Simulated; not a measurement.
**Excited configurations of Ru**

How tightly is the outer electron of Ru held in higher orbitals? Ground state, ion and excited configurations are run in turn.

Method: scalar-relativistic Kohn-Sham, r2SCAN, spin-polarised, spherical densities, finite nucleus; open shells are filled with parallel spins first. Code: a radial shooting solver on a logarithmic mesh, Libxc functionals.

1 further run of the same task is left out (it didn't finish).

**What was measured.**

From NIST: ionisation energy of Ru 7.3605 eV.

How close the calculation comes is told below.

### Step 1. The system

- element: ruthenium (Z = 44)
- charge: 0
- electrons: 44
- configuration: [Kr] 4d7 5s1
- nuclear rms radius: 4.4809 fm

Outer shells as boxes (Hund's rule):

Ru
```
[Kr] core
4d [↑↓][↑↓][↑ ][↑ ][↑ ]
5s [↑ ]
```

In the logs a row gives level, spin channel, occupation and eigenvalue; Etot, Ekin, Encl (electron-nucleus), Eh (Hartree) and Exc are energies, all in hartree; err is the last residual, it the number of iterations.

### Step 2. Ground configuration: [Kr] 4d7 5s1

The run's settings:

```text
Z 44
configuration [Kr] 4d7 5s1
relativity scalar-relativistic
functional r2scan,r2scan
spin polarised
nucleus finite rms 4.4809 fm
c 137.035999084
```

Standard output:

```text
1s      1   1.0000        -807.85496679
2s      1   1.0000        -116.62836452
2p      1   3.0000        -104.35224315
3s      1   1.0000         -20.73497737
3p      1   3.0000         -16.66579503
3d      1   5.0000         -10.13907810
4s      1   1.0000          -2.91665050
4p      1   3.0000          -1.79113884
4d      1   5.0000          -0.23086361
5s      1   1.0000          -0.18480860
1s      2   1.0000        -807.85491730
2s      2   1.0000        -116.60761096
2p      2   3.0000        -104.33700204
3s      2   1.0000         -20.72880690
3p      2   3.0000         -16.65743972
3d      2   5.0000         -10.12253517
4s      2   1.0000          -2.82852108
4p      2   3.0000          -1.69524953
4d      2   2.0000          -0.12705673
5s      2   0.0000          -0.10130110
Etot -4531.393704495376
Ekin 4685.947001095508
Encl -10931.253481542622
Eh 1847.8551051591633
Exc -133.94232920742527
err 7.036392688696081e-07
it 13
```

The top filled level is 4d down, -3.457 eV.

From the orbitals of this run (lengths in bohr):

```csv
level,occupation,energy (eV),<r>,outermost maximum (interpolated),90 % within,nodes
4s up,1,-79.366,1.025,0.918,1.49,3
4s down,1,-76.968,1.020,0.914,1.48,3
4p up,3,-48.739,1.135,0.986,1.68,2
4p down,3,-46.130,1.128,0.982,1.67,2
4d up,5,-6.282,1.679,1.21,2.75,1
5s up,1,-5.029,3.248,2.70,4.87,4
4d down,2,-3.457,1.729,1.21,2.88,1
5s down,0,-2.757,3.651,2.87,5.64,4
```

The radial density on a logarithmic grid:

```csv
r (bohr),4πr²ρ (e/bohr)
0.00114,1.252
0.00178,2.724
0.00278,5.825
0.00432,11.70
0.00671,21.83
0.0105,36.59
0.0163,50.98
0.0253,55.76
0.0396,48.97
0.0615,52.27
0.0955,69.14
0.150,56.27
0.232,46.36
0.360,52.22
0.564,20.44
0.876,13.98
1.36,9.833
2.13,2.935
3.31,0.7997
5.13,0.1234
```

### Step 3. The ion: [Kr] 4d7

Settings, as their differences from step 2:

```diff
@@ -1,3 +1,3 @@
 Z 44
-configuration [Kr] 4d7 5s1
+configuration [Kr] 4d7
 relativity scalar-relativistic
```

Standard output:

```text
1s      1   1.0000        -808.12685706
2s      1   1.0000        -116.89657225
2p      1   3.0000        -104.62040541
3s      1   1.0000         -21.00357521
3p      1   3.0000         -16.93440293
3d      1   5.0000         -10.40759237
4s      1   1.0000          -3.19042510
4p      1   3.0000          -2.06678507
4d      1   5.0000          -0.49935859
1s      2   1.0000        -808.12752140
2s      2   1.0000        -116.87501193
2p      2   3.0000        -104.60475586
3s      2   1.0000         -20.99798784
3p      2   3.0000         -16.92659690
3d      2   5.0000         -10.39119166
4s      2   1.0000          -3.10127061
4p      2   3.0000          -1.96989803
4d      2   2.0000          -0.40306237
Etot -4531.110612262697
Ekin 4685.658126738114
Encl -10919.053410700226
Eh 1836.0682856691337
Exc -133.78361396971948
err 3.1910915809551086e-06
it 12
```

Energy against step 2 (ground configuration: [Kr] 4d7 5s1): +7.703 eV. The top filled level is 4d down, -10.968 eV.

### Step 4. Outer electron in 5d: [Kr] 4d7 5d1

Settings, as their differences from step 3:

```diff
@@ -1,3 +1,3 @@
 Z 44
-configuration [Kr] 4d7
+configuration [Kr] 4d7 5d1
 relativity scalar-relativistic
```

Standard output:

```text
1s      1   1.0000        -808.02048507
2s      1   1.0000        -116.79023298
2p      1   3.0000        -104.51406125
3s      1   1.0000         -20.89723378
3p      1   3.0000         -16.82806329
3d      1   5.0000         -10.30125882
4s      1   1.0000          -3.08410428
4p      1   3.0000          -1.96042805
4d      1   5.0000          -0.39305424
5d      1   1.0000          -0.02568380
1s      2   1.0000        -808.02114889
2s      2   1.0000        -116.76864645
2p      2   3.0000        -104.49839195
3s      2   1.0000         -20.89163829
3p      2   3.0000         -16.82024601
3d      2   5.0000         -10.28483635
4s      2   1.0000          -2.99486121
4p      2   3.0000          -1.86346223
4d      2   2.0000          -0.29665320
5d      2   0.0000          -0.07463501
Etot -4531.1661361692495
Ekin 4685.709571606943
Encl -10923.734210841922
Eh 1840.6845698558175
Exc -133.82606679008848
err 2.088708809737307e-05
it 170
```

The run did not meet its threshold, so it is not used.

### Step 5. Outer electron in 6s: [Kr] 4d7 6s1

Settings, as their differences from step 4:

```diff
@@ -1,3 +1,3 @@
 Z 44
-configuration [Kr] 4d7 5d1
+configuration [Kr] 4d7 6s1
 relativity scalar-relativistic
```

Standard output:

```text
1s      1   1.0000        -807.99934401
2s      1   1.0000        -116.76958241
2p      1   3.0000        -104.49339665
3s      1   1.0000         -20.87656923
3p      1   3.0000         -16.80740496
3d      1   5.0000         -10.28062937
4s      1   1.0000          -3.06337297
4p      1   3.0000          -1.93961057
4d      1   5.0000          -0.37274363
6s      1   1.0000          -0.05467710
1s      2   1.0000        -807.99991802
2s      2   1.0000        -116.74796036
2p      2   3.0000        -104.47767834
3s      2   1.0000         -20.87085692
3p      2   3.0000         -16.79946053
3d      2   5.0000         -10.26407739
4s      2   1.0000          -2.97367347
4p      2   3.0000          -1.84212427
4d      2   2.0000          -0.27569132
6s      2   0.0000          -0.05045788
Etot -4531.200184727136
Ekin 4685.748288416327
Encl -10924.693995345042
Eh 1841.5902486855714
Exc -133.84472648399236
err 1.8459883237286094e-06
it 38
```

Energy against step 2 (ground configuration: [Kr] 4d7 5s1): +5.266 eV. 6s up is the highest filled level (-1.488 eV).

### Step 6. Outer electron in 6p: [Kr] 4d7 6p1

Settings, as their differences from step 5:

```diff
@@ -1,3 +1,3 @@
 Z 44
-configuration [Kr] 4d7 6s1
+configuration [Kr] 4d7 6p1
 relativity scalar-relativistic
```

Standard output:

```text
1s      1   1.0000        -808.02732099
2s      1   1.0000        -116.79733941
2p      1   3.0000        -104.52118748
3s      1   1.0000         -20.90439332
3p      1   3.0000         -16.83522705
3d      1   5.0000         -10.30842522
4s      1   1.0000          -3.09105409
4p      1   3.0000          -1.96727201
4d      1   5.0000          -0.40034993
6p      1   1.0000          -0.03748462
1s      2   1.0000        -808.02789496
2s      2   1.0000        -116.77584581
2p      2   3.0000        -104.50553625
3s      2   1.0000         -20.89876876
3p      2   3.0000         -16.82737489
3d      2   5.0000         -10.29200327
4s      2   1.0000          -3.00191491
4p      2   3.0000          -1.87043812
4d      2   2.0000          -0.30356896
6p      2   0.0000          -0.00248813
Etot -4531.173479329677
Ekin 4685.71832435501
Encl -10923.44059793848
Eh 1840.3776107763554
Exc -133.82881652256293
err 1.8437952160886545e-06
it 17
```

Energy against step 2 (ground configuration: [Kr] 4d7 5s1): +5.993 eV. Highest occupied level: 6p up at -1.020 eV.

### Step 7. Outer electron in 7s: [Kr] 4d7 7s1

Settings, as their differences from step 6:

```diff
@@ -1,3 +1,3 @@
 Z 44
-configuration [Kr] 4d7 6p1
+configuration [Kr] 4d7 7s1
 relativity scalar-relativistic
```

Standard output:

```text
1s      1   1.0000        -808.05626665
2s      1   1.0000        -116.82613836
2p      1   3.0000        -104.54996887
3s      1   1.0000         -20.93315446
3p      1   3.0000         -16.86398339
3d      1   5.0000         -10.33717795
4s      1   1.0000          -3.11996659
4p      1   3.0000          -1.99629525
4d      1   5.0000          -0.42912211
7s      1   1.0000          -0.02835139
1s      2   1.0000        -808.05689984
2s      2   1.0000        -116.80458688
2p      2   3.0000        -104.53431787
3s      2   1.0000         -20.92753266
3p      2   3.0000         -16.85614160
3d      2   5.0000         -10.32074911
4s      2   1.0000          -3.03074700
4p      2   3.0000          -1.89933005
4d      2   2.0000          -0.33255264
7s      2   0.0000          -0.01238193
Etot -4531.155707727338
Ekin 4685.70341504454
Encl -10922.169520630672
Eh 1839.1249821639371
Exc -133.81458430514311
err 3.663846349184506e-06
it 54
```

Energy against step 2 (ground configuration: [Kr] 4d7 5s1): +6.476 eV. The top filled level is 7s up, -0.771 eV.

### Step 8. Outer electron in 7p: [Kr] 4d7 7p1

Settings, as their differences from step 7:

```diff
@@ -1,3 +1,3 @@
 Z 44
-configuration [Kr] 4d7 7s1
+configuration [Kr] 4d7 7p1
 relativity scalar-relativistic
```

Standard output:

```text
1s      1   1.0000        -808.06856314
2s      1   1.0000        -116.83840866
2p      1   3.0000        -104.56224706
3s      1   1.0000         -20.94543513
3p      1   3.0000         -16.87626580
3d      1   5.0000         -10.34945991
4s      1   1.0000          -3.13222593
4p      1   3.0000          -2.00852880
4d      1   5.0000          -0.44129090
7p      1   1.0000          -0.02229540
1s      2   1.0000        -808.06918950
2s      2   1.0000        -116.81687040
2p      2   3.0000        -104.54659235
3s      2   1.0000         -20.93983026
3p      2   3.0000         -16.86843785
3d      2   5.0000         -10.33304536
4s      2   1.0000          -3.04305425
4p      2   3.0000          -1.91163848
4d      2   2.0000          -0.34479634
7p      2   0.0000           0.00009108
Etot -4531.146466395857
Ekin 4685.69248267219
Encl -10921.621653912343
Eh 1838.591759610999
Exc -133.8090547667025
err 2.6727177345085196e-06
it 18
```

Energy against step 2 (ground configuration: [Kr] 4d7 5s1): +6.728 eV. 7p up is the highest filled level (-0.607 eV).

### Step 9. Outer electron in 7d: [Kr] 4d7 7d1

Settings, as their differences from step 8:

```diff
@@ -1,3 +1,3 @@
 Z 44
-configuration [Kr] 4d7 7p1
+configuration [Kr] 4d7 7d1
 relativity scalar-relativistic
```

Standard output:

```text
1s      1   1.0000        -808.08630728
2s      1   1.0000        -116.85604086
2p      1   3.0000        -104.57987128
3s      1   1.0000         -20.96304521
3p      1   3.0000         -16.89387365
3d      1   5.0000         -10.36706577
4s      1   1.0000          -3.14990501
4p      1   3.0000          -2.02624772
4d      1   5.0000          -0.45884365
7d      1   1.0000          -0.01379023
1s      2   1.0000        -808.08697148
2s      2   1.0000        -116.83446932
2p      2   3.0000        -104.56421332
3s      2   1.0000         -20.95745437
3p      2   3.0000         -16.88606283
3d      2   5.0000         -10.35065577
4s      2   1.0000          -3.06071520
4p      2   3.0000          -1.92933104
4d      2   2.0000          -0.36251043
7d      2   0.0000           0.00018459
Etot -4531.13306268098
Ekin 4685.679204926251
Encl -10920.837637337609
Eh 1837.825196065422
Exc -133.79982633504488
err 2.4060761952996526e-06
it 16
```

E − E(step 2, ground configuration: [Kr] 4d7 5s1) = +7.092 eV. Highest occupied level: 7d up at -0.375 eV.

### Step 10. What came out

```csv
outer orbital,excitation (eV),binding (eV),n*,quantum defect,<r> (bohr)
6s,5.266,2.437,2.363,3.637,8.785
6p,5.993,1.711,2.820,3.180,11.75
7s,6.476,1.227,3.330,3.670,17.18
7p,6.728,0.976,3.734,3.266,21.54
7d,7.092,0.611,4.719,2.281,33.15
```

Binding is E(ion) − E, and n* = 1/√(2·binding) in atomic units. The Δ-SCF energy to the ion that was run is 7.703 eV (NIST's first ionisation energy, to the ion's ground state: 7.361 eV, measured). Mean quantum defects: s 3.65, p 3.22, d 2.28. They fall with l, since high-l orbitals stay out of the core. Self-interaction in the functional shifts them, so they are the method's values and not measured ones. Open shells are spherical and high-spin; term and fine-structure splittings are not resolved.

Time and hardware: 8 timed runs behind this (1 unconverged or failed) lasted 0.16 to 2 s of wall time each (median 0.24 s), on one thread (processor not recorded).
